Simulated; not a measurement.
**WS2 (2H WS2): relaxing the atoms and phonons**

Aim: for WS2 (2H WS2), 2 runs in a chain (relaxing the atoms and phonons).

The COD entry's cell or inner coordinates are ideal or old and differ from later refinements, so a difference from it is no clean test against experiment.

Program: an electronic-structure code. Level of theory: DFT LDA, scalar-relativistic, plane waves, PAW. These are calculated values, not measurements.

**The experiment to reproduce.**

“The Effects of Exfoliation, Organic Solvents and Anodic Activation on Catalytic Hydrogen Evolution Reaction of Tungsten Disulfide”, 2017, arxiv:1709.00568 reports, for a powder of WS2: Raman line 350.6 cm⁻¹.

The results are compared with them further down.

**1. The system as given**

Symmetry: P6_3/mmc, No. 194, hexagonal system. Conventional cell: a = 3.180 Å, b = 3.180 Å, c = 12.500 Å, α = 90.00°, β = 90.00°, γ = 120.00°. Around W (site symmetry -6m2) lie 6 S at 2.41 Å. S (site symmetry 3m) is surrounded by 3 W at 2.41 Å.

As a file:

```cif
data_structure
_symmetry_space_group_name_H-M 'P6_3/mmc'
_symmetry_Int_Tables_number 194
_cell_length_a 3.1800
_cell_length_b 3.1800
_cell_length_c 12.5000
_cell_angle_alpha 90.000
_cell_angle_beta 90.000
_cell_angle_gamma 120.000
_cell_volume 109.47
loop_
_atom_site_label
_atom_site_type_symbol
_atom_site_symmetry_multiplicity
_atom_site_Wyckoff_symbol
_atom_site_fract_x
_atom_site_fract_y
_atom_site_fract_z
_atom_site_occupancy
W1 W 2 c 0.33333 0.66667 0.25000 1
S1 S 4 f 0.33333 0.66667 0.62500 1
```

The structure rests on an entry of the Crystallography Open Database; cell or positions may have been set otherwise for this series.

**2. Relaxing the atoms: WS2 (2H WS2), no spin**

File input.yaml:

```yaml
crystal:
  lattice:
    - [3.18, 0.0, 0.0]
    - [-1.59, 2.753960784, 0.0]
    - [0.0, 0.0, 12.5]
  atoms:
    - { symbol: W, position: [0.3333333333, 0.6666666667, 0.25] }
    - { symbol: W, position: [0.6666666667, 0.3333333333, 0.75] }
    - { symbol: S, position: [0.3333333333, 0.6666666667, 0.625] }
    - { symbol: S, position: [0.6666666667, 0.3333333333, 0.125] }
    - { symbol: S, position: [0.3333333333, 0.6666666667, 0.875] }
    - { symbol: S, position: [0.6666666667, 0.3333333333, 0.375] }
scf:
  occupations: { method: fixed }
output:
  forces: true
  stress: true
  eigenvalues: true
  write_density: true
  write_potential: true
  elf: true
  volumetric_format: npy
hamiltonian:
  xc: lda
basis:
  ecutwfc: 480
kpoints:
  mp_grid: { grid: [12, 12, 3] }
relax:
  f_tol: 0.001
  max_steps: 40
```

Launch:

```bash
$ dft run input.yaml --threads 8 --pin off --max-ram 24576MiB --backend cpu --events-out ev --progress --plain --runs-dir out
```

Output, cut to the lines that bear on the results:

```text
Warning: output.stress: scf.convergence.dr2_threshold = 1e-9 eV (the default of a walk held to its f_tol) is looser than the 6e-10 eV advised for a printed stress (1e-10 eV for each atom of the cell: 6). What an SCF threshold leaves in a stress goes as its square root, and in the free [...]
Warning: RAYON_NUM_THREADS=8 ignored (pool sized by the plan → 8); use --threads N
[...]
Pseudopotentials: kind: paw
Pseudopotential: W, paw, valence charge 14, recommended cutoff 420 eV (normal), W.paw
Pseudopotential: S, paw, valence charge 6, recommended cutoff 420 eV (normal), S.paw
Functional definition: SPW92
[...]
Crystal: 6 atoms, lattice volume = 109.470 Å³
Basis set: ecut = 480 eV, 2625 PW (Γ)
Bands: 32, of which v1, the nominal top of the filled ones, is band 26 counted from 1 (25 counted from 0)
Symmetry: 24 space group operations
Space group: P63/mmc (ITA 194), of the structure as read, at distance tolerance 4.8e-5 Å
k-points: 38 of 432
[...]
SCF iter   1: F=—  HF=-23743.326478 eV  |F-HF|=—  |Δ(HF+E_count)|=         —  Δρ=1.00e-2  dr2=1.86e-1  ethr=1.77e-3  ⟨swp⟩=5.0  Hψ=4873  notcnv=0  defer=115
[...]
relax step   1: F+E_penalty+E_count = -23743.29852712 eV  Δ(F+E_penalty+E_count) = +0.000e0 eV  max|allowed force component| = 3.580e-1 eV/Å  Δτ_max = 0.0000 Å  (7 SCF iters, dr2 threshold 1.00e-7 eV, accepted)
[...]
relax step   4: F+E_penalty+E_count = -23743.31146771 eV  Δ(F+E_penalty+E_count) = -4.917e-7 eV  max|allowed force component| = 1.338e-3 eV/Å  Δτ_max = 0.0000 Å  (5 SCF iters, accepted)
[...]
relax step   5: F+E_penalty+E_count = -23743.31146788 eV  Δ(F+E_penalty+E_count) = -1.760e-7 eV  max|allowed force component| = 5.571e-6 eV/Å  Δτ_max = 0.0001 Å  (4 SCF iters, accepted)
SCF converged after 4 iterations
Free energy (F): -23743.311468 eV
[...]
E sigma→0 (E₀):  -23743.311468 eV
Fermi energy:    11.042897 eV
[...]
--- Forces (eV/Å), atoms counted from 1 ---
  atom   1  W     -0.00000000     0.00000000    -0.00000000
  atom   2  W      0.00000000    -0.00000000     0.00000000
  atom   3  S     -0.00000000     0.00000000    -0.00000557
  atom   4  S      0.00000000    -0.00000000    -0.00000557
  atom   5  S     -0.00000000     0.00000000     0.00000557
  atom   6  S      0.00000000    -0.00000000     0.00000557
[...]
--- Stress (GPa, compression-positive) ---
       -5.097395       0.000000      -0.000000
        0.000000      -5.097395      -0.000000
       -0.000000      -0.000000      -1.158231
  P = ⅓ Tr σ = -3.7843 GPa (-37.843 kbar)
--- Band table (eV; the first three rows and the last of 38) ---
[...]
--- Relaxed structure (5 steps of the walk, 5 accepted, 0 SCFs on fresh bases) ---
  F+E_penalty+E_count = -23743.31146788 eV   max|allowed force component| = 5.571e-6 eV/Å
  atoms:
    - { symbol: W, position: [0.3333333333333333, 0.6666666666666666, 0.25000000000000006] }
    - { symbol: W, position: [0.6666666666666665, 0.3333333333333333, 0.7500000000000001] }
    - { symbol: S, position: [0.3333333333333333, 0.6666666666666666, 0.6264347795926433] }
    - { symbol: S, position: [0.6666666666666665, 0.3333333333333333, 0.1264347795926431] }
    - { symbol: S, position: [0.3333333333333333, 0.6666666666666666, 0.8735652204073572] }
    - { symbol: S, position: [0.6666666666666665, 0.3333333333333333, 0.37356522040735696] }
```

Wall time 4.9 s (8 threads of Intel Xeon Platinum 8488C (Sapphire Rapids), shared host); peak memory 0.65 GiB.

The steps of the relaxation:

| step | E - E(step 1) (eV/cell) | largest force component (eV/Å) |
| --- | --- | --- |
| 1 | 0.0000 | 0.3580 |
| 2 | -0.0089 | 0.2057 |
| 3 | -0.0129 | 0.0013 |
| 4 | -0.0129 | 0.0013 |
| 5 | -0.0129 | 0.0000 |

Step 1 is the start.

Density in a lattice plane of the grid's cell (edges 3.18 and 12.50 Å, at 0.333 of the third edge), which holds W and S.

Ten even steps from '0' (0.03 e/Å³) to '9' (4.38 e/Å³):
```
000000
000000
010000
000373
101999
000373
010000
010000
000000
000000
000010
000212
001212
000111
121000
000111
000212
000222
000010
000000
```
Columns run along the first of these edges and rows up along the second, over one cell in 6 and 20 even steps from the bottom left corner. Atoms in the plane (fractional): W at (0.67, 0.75), S at (0.67, 0.13), S at (0.67, 0.37).

ELF in the same plane.

Ten even steps from '0' (0.02) to '9' (0.94):
```
464000
786202
776323
253474
232707
252474
776323
786202
464000
000121
404999
716848
717717
212666
242111
213666
716717
716858
404999
000020
```
Columns run along the first of these edges and rows up along the second, over one cell in 6 and 20 even steps from the bottom left corner. Atoms in the plane (fractional): W at (0.67, 0.75), S at (0.67, 0.13), S at (0.67, 0.37).

Both are smooth fields of the valence electrons: close to the nuclei they are not physical.

The highest ELF values outside the cores: 0.96 beside S, off the lines to its neighbours, 0.9 Å from S; 0.87 on the S–W line, 0.8 Å from S; 0.51 between the atoms, 1.8 Å from W.

**3. Phonons**

It takes the final geometry of step 2.

File input.yaml:

```yaml
crystal:
  lattice:
    - [3.18, 0.0, 0.0]
    - [-1.59, 2.753960784, 0.0]
    - [0.0, 0.0, 12.5]
  atoms:
    - { symbol: W, position: [0.3333333333, 0.6666666667, 0.25] }
    - { symbol: W, position: [0.6666666667, 0.3333333333, 0.75] }
    - { symbol: S, position: [0.3333333333, 0.6666666667, 0.6264347796] }
    - { symbol: S, position: [0.6666666667, 0.3333333333, 0.1264347796] }
    - { symbol: S, position: [0.3333333333, 0.6666666667, 0.8735652204] }
    - { symbol: S, position: [0.6666666667, 0.3333333333, 0.3735652204] }
scf:
  occupations: { method: fixed }
output: {}
hamiltonian:
  xc: lda
basis:
  ecutwfc: 480
kpoints:
  mp_grid: { grid: [12, 12, 3] }
phonons:
  method: dfpt
  dielectric: false
  eigenvectors: false
  qpoints: [[0, 0, 0], [0.5, 0, 0], [0.3333333333333, 0.3333333333333, 0]]
```

Launch:

```bash
$ dft run input.yaml --threads 8 --pin off --max-ram 24576MiB --backend cpu --events-out ev --progress --plain --runs-dir out
```

Output, cut to the lines that bear on the results:

```text
Warning: RAYON_NUM_THREADS=8 ignored (pool sized by the plan → 8); use --threads N
The run solves and reports these wavevectors of phonons.qpoints, in the list's order, at another value: [0.3333333333333, 0.3333333333333, 0.0] as [0.3333333333333333, 0.3333333333333333, 0.0].
[...]
[... 4 set-up lines as earlier in the session ...]
[...]
Crystal: 6 atoms, lattice volume = 109.470 Å³
Basis set: ecut = 480 eV, 2625 PW (Γ), exchange–correlation on 48×48×180 points (8 copies of the dense FFT grid, shifted against one another)
Bands: 32, of which v1, the nominal top of the filled ones, is band 26 counted from 1 (25 counted from 0)
[... 1 set-up line as earlier in the session ...]
k-points: 38 of 432
[...]
  ASR residual: 5.024e-5 → 0.000e0 eV/Å²; symmetrization residual: 3.850e-6 eV/Å²
  ASR residual per site (eV/Å²): 3.70e-5 3.70e-5 5.02e-5 5.02e-5 5.02e-5 5.02e-5
  Γ frequencies (cm⁻¹): 0.00 0.00 0.00 20.28 20.28 27.05 292.79 292.79 293.99 293.99 350.98 350.98 351.03 351.03 415.42 416.28 429.49 431.05
  non-analytic LO–TO correction: not included (Born effective charges unavailable; polar crystals: no LO–TO splitting at Γ)
--- Phonons (arbitrary-q DFPT): 3 explicit q-points ---
  q = [0, 0, 0] (of the zone-centre solve; hermiticity 2.38e-7, symmetrization 2.12e-13): -0.00 -0.00 0.00 20.28 20.28 27.05 292.79 292.79 293.99 293.99 350.98 350.98 351.03 351.03 415.42 416.28 429.49 431.05
  q = [0.5, 0, 0] (4 solved perturbations in 573 linear systems a pass and spin channel, the states on 218 of 432 k-point pairs; hermiticity 1.11e-5, symmetrization 2.01e-6): 126.07 127.41 135.22 139.21 172.26 173.75 314.49 315.86 335.17 336.17 338.97 342.69 359.99 360.75 360.94 361.35 [...]
  sum rule: each row above includes the acoustic sum rule's correction from the zone centre's row sums; it moved no ω² by more than (0.65 cm⁻¹)²
```

It took 59 s on 8 threads of Intel Xeon Platinum 8488C (Sapphire Rapids), shared host; peak memory 2.3 GiB.

The optical modes at Γ, the three translations left out (i: imaginary):

| cm⁻¹ | THz | modes |
| --- | --- | --- |
| 20 | 0.61 | 2 |
| 27 | 0.81 | 1 |
| 293 | 8.78 | 2 |
| 294 | 8.81 | 2 |
| 351 | 10.52 | 4 |
| 415 | 12.45 | 1 |
| 416 | 12.48 | 1 |
| 429 | 12.88 | 1 |
| 431 | 12.92 | 1 |

**4. The runs side by side**

```
step  volume (Å³/atom)  pressure (GPa)  energy (eV)  gap on the mesh (eV)   time
   2             18.24            -3.8   -23743.311                  0.98  4.9 s
```

```
                                 quantity           value
optical modes at Γ (without the LO field)  20 to 431 cm⁻¹
```

No zone-centre mode is imaginary. That tests stability at Γ alone. These are transverse frequencies: in a polar insulator the field of longitudinal modes, left out here, lifts some of them. Measured lines, each beside the nearest calculated frequency (matched by position alone): 351 measured, 351 calculated cm⁻¹; the first is 350.6 cm⁻¹ (powder; “The Effects of Exfoliation, Organic Solvents and Anodic Activation on Catalytic Hydrogen Evolution Reaction of Tungsten Disulfide”, 2017, arxiv:1709.00568). These runs have no spin-orbit coupling; with W it would split and shift bands. Layers here are held mostly by dispersion, which this level lacks, so their spacing and the stiffness across them are unreliable there.

The gaps are Kohn-Sham values of a semilocal functional, not quasiparticle or optical gaps. Such gaps usually fall short of the measured ones.
